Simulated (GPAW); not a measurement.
# HfB (Fm-3m) in GPAW: single point with PBE

Aim: the single point of HfB with PBE.

Everything below comes from runs of GPAW 26.7.0. Logs are shortened: lines on timing, memory, paths and dates and some standing lists are left out, and cuts for length are marked. The log counts tension as positive stress, the text compression.

## (1) The crystal as given

The structure is cubic, space group Fm-3m (No. 225). Conventional cell: a = 4.620 Å, b = 4.620 Å, c = 4.620 Å, α = 90.00°, β = 90.00°, γ = 90.00°. Hf (site symmetry m-3m) has 6 B at 2.31 Å as nearest neighbours. B (site symmetry m-3m) has 6 Hf at 2.31 Å as nearest neighbours.

## (2) Single point, PBE

run.py reads:

```python
from ase.io import read
from gpaw import PW
from gpaw.dft import DFT

atoms = read('HfB.xyz')

dft = DFT(atoms,
          mode=PW(800),
          xc='PBE',
          kpts={'size': (10, 10, 10), 'gamma': True},
          occupations={'name': 'fermi-dirac', 'width': 0.05},
          nbands=17,
          convergence={'density': 1e-05, 'energy': 1e-05},
          maxiter=150,
          txt='gpaw.txt')
print(f'Energy: {dft.calculate_energy():.6f} eV')
print('Forces (eV/A):')
print(dft.calculate_forces().round(4))
print('Stress (eV/A^3):', dft.calculate_stress().round(6))
dft.write_gpw_file('gs.gpw')
```

HfB.xyz reads:

```xyz
2
Lattice="0.0000000000 2.3100000000 2.3100000000 2.3100000000 0.0000000000 2.3100000000 2.3100000000 2.3100000000 0.0000000000" Properties=species:S:1:pos:R:3 pbc="T T T"
Hf     2.3100000000      2.3100000000      2.3100000000
B      0.0000000000      0.0000000000      0.0000000000
```

Potentials or basis: GPAW PAW data sets (gpaw-data 1.2.1), pw.

On the command line:

```console
OMP_NUM_THREADS=1 python run.py
```

gpaw.txt:

```text
Diagonalizing LCAO Hamiltonian
Converting LCAO to pw mode

               Hf

       B

Atoms  # Å, Bohr magnetons
|   | symbol |        x |        y |        z |    initial magnetic moments |
|---|--------|----------|----------|----------|-----------------------------|
| 0 |     Hf | 2.310000 | 2.310000 | 2.310000 | ( 0.0000,  0.0000,  0.0000) |
| 1 |      B | 0.000000 | 0.000000 | 0.000000 | ( 0.0000,  0.0000,  0.0000) |

Unit cell  # Å
| periodic |        x |        y |        z |  lengths |    angles |
|----------|----------|----------|----------|----------|-----------|
|      yes | 0.000000 | 2.310000 | 2.310000 | 3.266833 | 60.000000 |
|      yes | 2.310000 | 0.000000 | 2.310000 | 3.266833 | 60.000000 |
|      yes | 2.310000 | 2.310000 | 0.000000 | 3.266833 | 60.000000 |

Number of symmetries: 48
Symmetry operations  # r_c * U_cc + t_c -> r_c
|    | kind |            matrix            |
|----|------|------------------------------|
|  0 |  σ   |  1, 0, 0,  1, 0,-1,  1,-1, 0 |
|  1 |  C2  |  1, 0, 0,  1,-1, 0,  1, 0,-1 |
|  2 |  E   |  1, 0, 0,  0, 1, 0,  0, 0, 1 |
|  3 |  σ   |  1, 0, 0,  0, 0, 1,  0, 1, 0 |
|  4 |  C4  |  1, 0,-1,  1, 0, 0,  1,-1, 0 |
|  5 |  S6  |  1, 0,-1,  1,-1, 0,  1, 0, 0 |
|  6 |  σ   |  1, 0,-1,  0, 1,-1,  0, 0,-1 |
|  7 |  C3  |  1, 0,-1,  0, 0,-1,  0, 1,-1 |
|  8 |  S6  |  1,-1, 0,  1, 0, 0,  1, 0,-1 |
|  9 |  C4  |  1,-1, 0,  1, 0,-1,  1, 0, 0 |
| 10 |  C3  |  1,-1, 0,  0,-1, 1,  0,-1, 0 |
| 11 |  σ   |  1,-1, 0,  0,-1, 0,  0,-1, 1 |
| 12 |  σ   |  0, 1, 0,  1, 0, 0,  0, 0, 1 |
| 13 |  C4  |  0, 1, 0,  0, 1,-1, -1, 1, 0 |
| 14 |  C3  |  0, 1, 0,  0, 0, 1,  1, 0, 0 |
| 15 |  S6  |  0, 1, 0, -1, 1, 0,  0, 1,-1 |
| 16 |  C2  |  0, 1,-1,  1, 0,-1,  0, 0,-1 |
| 17 |  σ   |  0, 1,-1,  0, 1, 0, -1, 1, 0 |
| 18 |  S4  |  0, 1,-1,  0, 0,-1,  1, 0,-1 |
| 19 |  C4  |  0, 1,-1, -1, 1, 0,  0, 1, 0 |
| 20 |  C3  |  0, 0, 1,  1, 0, 0,  0, 1, 0 |
| 21 |  σ   |  0, 0, 1,  0, 1, 0,  1, 0, 0 |
| 22 |  S6  |  0, 0, 1,  0,-1, 1, -1, 0, 1 |
| 23 |  C4  |  0, 0, 1, -1, 0, 1,  0,-1, 1 |
| 24 |  S4  |  0, 0,-1,  1, 0,-1,  0, 1,-1 |
| 25 |  C3  |  0, 0,-1,  0, 1,-1,  1, 0,-1 |
| 26 |  C2  |  0, 0,-1,  0,-1, 0, -1, 0, 0 |
| 27 |  S6  |  0, 0,-1, -1, 0, 0,  0,-1, 0 |
| 28 |  S4  |  0,-1, 1,  1,-1, 0,  0,-1, 0 |
| 29 |  C4  |  0,-1, 1,  0, 0, 1, -1, 0, 1 |
| 30 |  C2  |  0,-1, 1,  0,-1, 0,  1,-1, 0 |
| 31 |  σ   |  0,-1, 1, -1, 0, 1,  0, 0, 1 |
| 32 |  C3  |  0,-1, 0,  1,-1, 0,  0,-1, 1 |
| 33 |  S6  |  0,-1, 0,  0, 0,-1, -1, 0, 0 |
| 34 |  S4  |  0,-1, 0,  0,-1, 1,  1,-1, 0 |
| 35 |  C2  |  0,-1, 0, -1, 0, 0,  0, 0,-1 |
| 36 |  C2  | -1, 1, 0,  0, 1, 0,  0, 1,-1 |
| 37 |  S6  | -1, 1, 0,  0, 1,-1,  0, 1, 0 |
| 38 |  S4  | -1, 1, 0, -1, 0, 1, -1, 0, 0 |
| 39 |  C3  | -1, 1, 0, -1, 0, 0, -1, 0, 1 |
| 40 |  S6  | -1, 0, 1,  0, 0, 1,  0,-1, 1 |
| 41 |  C2  | -1, 0, 1,  0,-1, 1,  0, 0, 1 |
| 42 |  C3  | -1, 0, 1, -1, 1, 0, -1, 0, 0 |
| 43 |  S4  | -1, 0, 1, -1, 0, 0, -1, 1, 0 |
| 44 |  C2  | -1, 0, 0,  0, 0,-1,  0,-1, 0 |
| 45 |  i   | -1, 0, 0,  0,-1, 0,  0, 0,-1 |
| 46 |  σ   | -1, 0, 0, -1, 1, 0, -1, 0, 1 |
| 47 |  C2  | -1, 0, 0, -1, 0, 1, -1, 1, 0 |

BZ-sampling:
  Number of BZ points: 1000
  Number of IBZ points: 47

  Monkhorst-Pack size: [10, 10, 10]
  Monkhorst-Pack shift: [0.05, 0.05, 0.05]

K-points  # in reciprocal-cell coordinates
|     |                                coordinates |     weight |
|-----|--------------------------------------------|------------|
|   0 | (  0.00000000,   0.00000000,   0.00000000) | 0.00100000 |
|   1 | (  0.10000000,   0.10000000,   0.00000000) | 0.00600000 |
|   2 | (  0.10000000,   0.10000000,   0.10000000) | 0.00800000 |
|   3 | (  0.20000000,   0.10000000,   0.10000000) | 0.01200000 |
|   4 | (  0.20000000,   0.20000000,   0.00000000) | 0.00600000 |
|   5 | (  0.20000000,   0.20000000,   0.10000000) | 0.02400000 |
|   6 | (  0.20000000,   0.20000000,   0.20000000) | 0.00800000 |
|   7 | (  0.30000000,   0.20000000,   0.10000000) | 0.02400000 |
|   8 | (  0.30000000,   0.20000000,   0.20000000) | 0.02400000 |
|   9 | (  0.30000000,   0.30000000,   0.00000000) | 0.00600000 |
| ... |                                            |            |
|  46 | (  0.50000000,   0.50000000,   0.50000000) | 0.00400000 |

Plane wave coefficients: 1295
Cutoff: 800.0 eV

Spin-components: 1 (collinear spins)
Bands:           17
Projectors:      11
Spin-degeneracy: 2
Datatype:        complex128

Density:
  Valence electrons: 15.0
  Components: 1
  Grid points: [24 24 24]
  Charge: 0.0  # |e|

Potential:
  Grid points: [24 24 24]

species:
  Hf:
    name:    Hafnium
    Z:       72.0
    valence: 12
    core:    60
    charge:  0.0  # [|e|]
    compensation charges:
      type: gauss
      rc: 0.41  # [Å]
      lmax: 2
    cutoffs:
      filter: 2.36  # [Å]
      core: 4.02  # [Å]
    projectors
    | kind |    occ | energy [eV] | rcut [Å] |
    |------|--------|-------------|----------|
    |   5s |  2.000 |     -66.831 |    1.397 |
    |   6s |  2.000 |      -5.097 |    1.397 |
    |   5p |  6.000 |     -35.599 |    1.307 |
    |   6p |  0.000 |      -1.401 |    1.307 |
    |   5d |  2.000 |      -2.699 |    1.334 |
    |    d |        |      24.513 |    1.334 |

    Using partial waves for Hf as LCAO basis

  B:
    name:    Boron
    Z:       5.0
    valence: 3
    core:    2
    charge:  0.0  # [|e|]
    compensation charges:
      type: gauss
      rc: 0.20  # [Å]
      lmax: 2
    cutoffs:
      filter: 1.14  # [Å]
      core: 1.38  # [Å]
    projectors
    | kind |    occ | energy [eV] | rcut [Å] |
    |------|--------|-------------|----------|
    |   2s |  2.000 |      -9.443 |    0.635 |
    |   2p |  1.000 |      -3.606 |    0.635 |
    |    s |        |      17.768 |    0.635 |
    |    p |        |      23.605 |    0.635 |
    |    d |        |       0.000 |    0.635 |

    Using partial waves for B as LCAO basis

Reference energy: -410555.604843  # eV

eigensolver:
  PPCG
  Converge bands: occupied
  niter=2

density mixing:
  MSR1-Mixer
  Pratt-step length: 0.05
  Maximum mixing coefficient: 0.75
  Old densities: 10
  SVD Regularization: 0.005
  Good broyden scale: 1.0
  Trust region scale: 1.0
  Backstep threshold: 4.0
  History deletion threshold: 6.0
  Fourier metric: weight=20.0, sigma=0.015

occupation numbers:
  Fermi-Dirac:
    width: 0.0500  # eV

poisson solver:
  ecut: 6400.0  # eV

xc functional:
[... 9 lines left out ...]
|iter     | |      energy | eigst |  dens |
|---------|-|-------------|-------|-------|
|iter:   1| |  -15.541795 | -0.31 |       |
|iter:   2| |  -15.334427 | -2.61 | -0.97 |
|iter:   3| |  -14.669378 | -1.56 | -1.02 |
|iter:   4| |  -14.684645 | -3.50 | -1.84 |
|iter:   5| |  -14.690690 | -3.84 | -2.12 |
|iter:   6| |  -14.690688 | -6.44 | -3.50 |
|iter:   7| |  -14.690688c| -7.61c| -4.03 |
|iter:   8| |  -14.690688c| -8.26c| -4.64 |
|iter:   9| |  -14.690688c| -9.72c| -5.77c|
SCF steps: 9
Energy contributions relative to reference atoms: (reference = -410555.604843)

Energy contributions:
  Kinetic:          37.046232
  Coulomb:         -32.613115
  Zero:             -0.465747
  External:          0.000000
  Xc:              -18.652468
  Entropy:          -0.011179
  Spinorbit:         0.000000
  ----------------------------
  Free energy:     -14.696277
  Extrapolated:    -14.690688

Forces  # eV/Ang
|       x |        y |        z |
|---------|----------|----------|
| 0.00000 | -0.00000 | -0.00000 |  # Hf   0
| 0.00000 |  0.00000 | -0.00000 |  # B    1

Stress tensor  # eV/Ang^3
|         x |         y |         z |
|-----------|-----------|-----------|
| -0.198921 | -0.000000 | -0.000000 |
| -0.000000 | -0.198921 |  0.000000 |
| -0.000000 |  0.000000 | -0.198921 |

Writing to gs.gpw (mode='')

  __  _  _
 | _ |_)|_||  |
 |__||  | ||/\| - 26.7.0

Input parameters:
  mode=PW(ecut=800.0),
  convergence={'density': 1e-05, 'energy': 1e-05},
  kpts=MonkhorstPack(size=(10, 10, 10), gamma=True),
  maxiter=150,
  nbands=17,
  occupations=Occupations(name='fermi-dirac', width=0.05),
  xc=XC(name='PBE')
# Writing to gs.gpw (mode='')
```

Wall time 19 s (1 thread of Arm Neoverse V2, shared host); peak memory 0.17 GiB.

What came out:

```
Free energy            : -14.6963 eV
Pressure               : 31.9 GPa
Band gap on the k mesh : none (metal or under the smearing width)
```

Caveat: the pressure on the cell as given is tens of GPa. Spin-orbit coupling is left out, which matters for the levels of Hf.

## (3) The reference run

An earlier run on the cell as given: functional PBE; potentials or basis GPAW PAW data sets (gpaw-data 1.2.1); cutoff 800 eV; basis pw; k mesh 10 × 10 × 10; occupations fermi-dirac, width 0.05 eV; no spin polarisation.

- Pressure: 31.9 GPa
- Band gap on the k mesh: none (metal or under the smearing width)
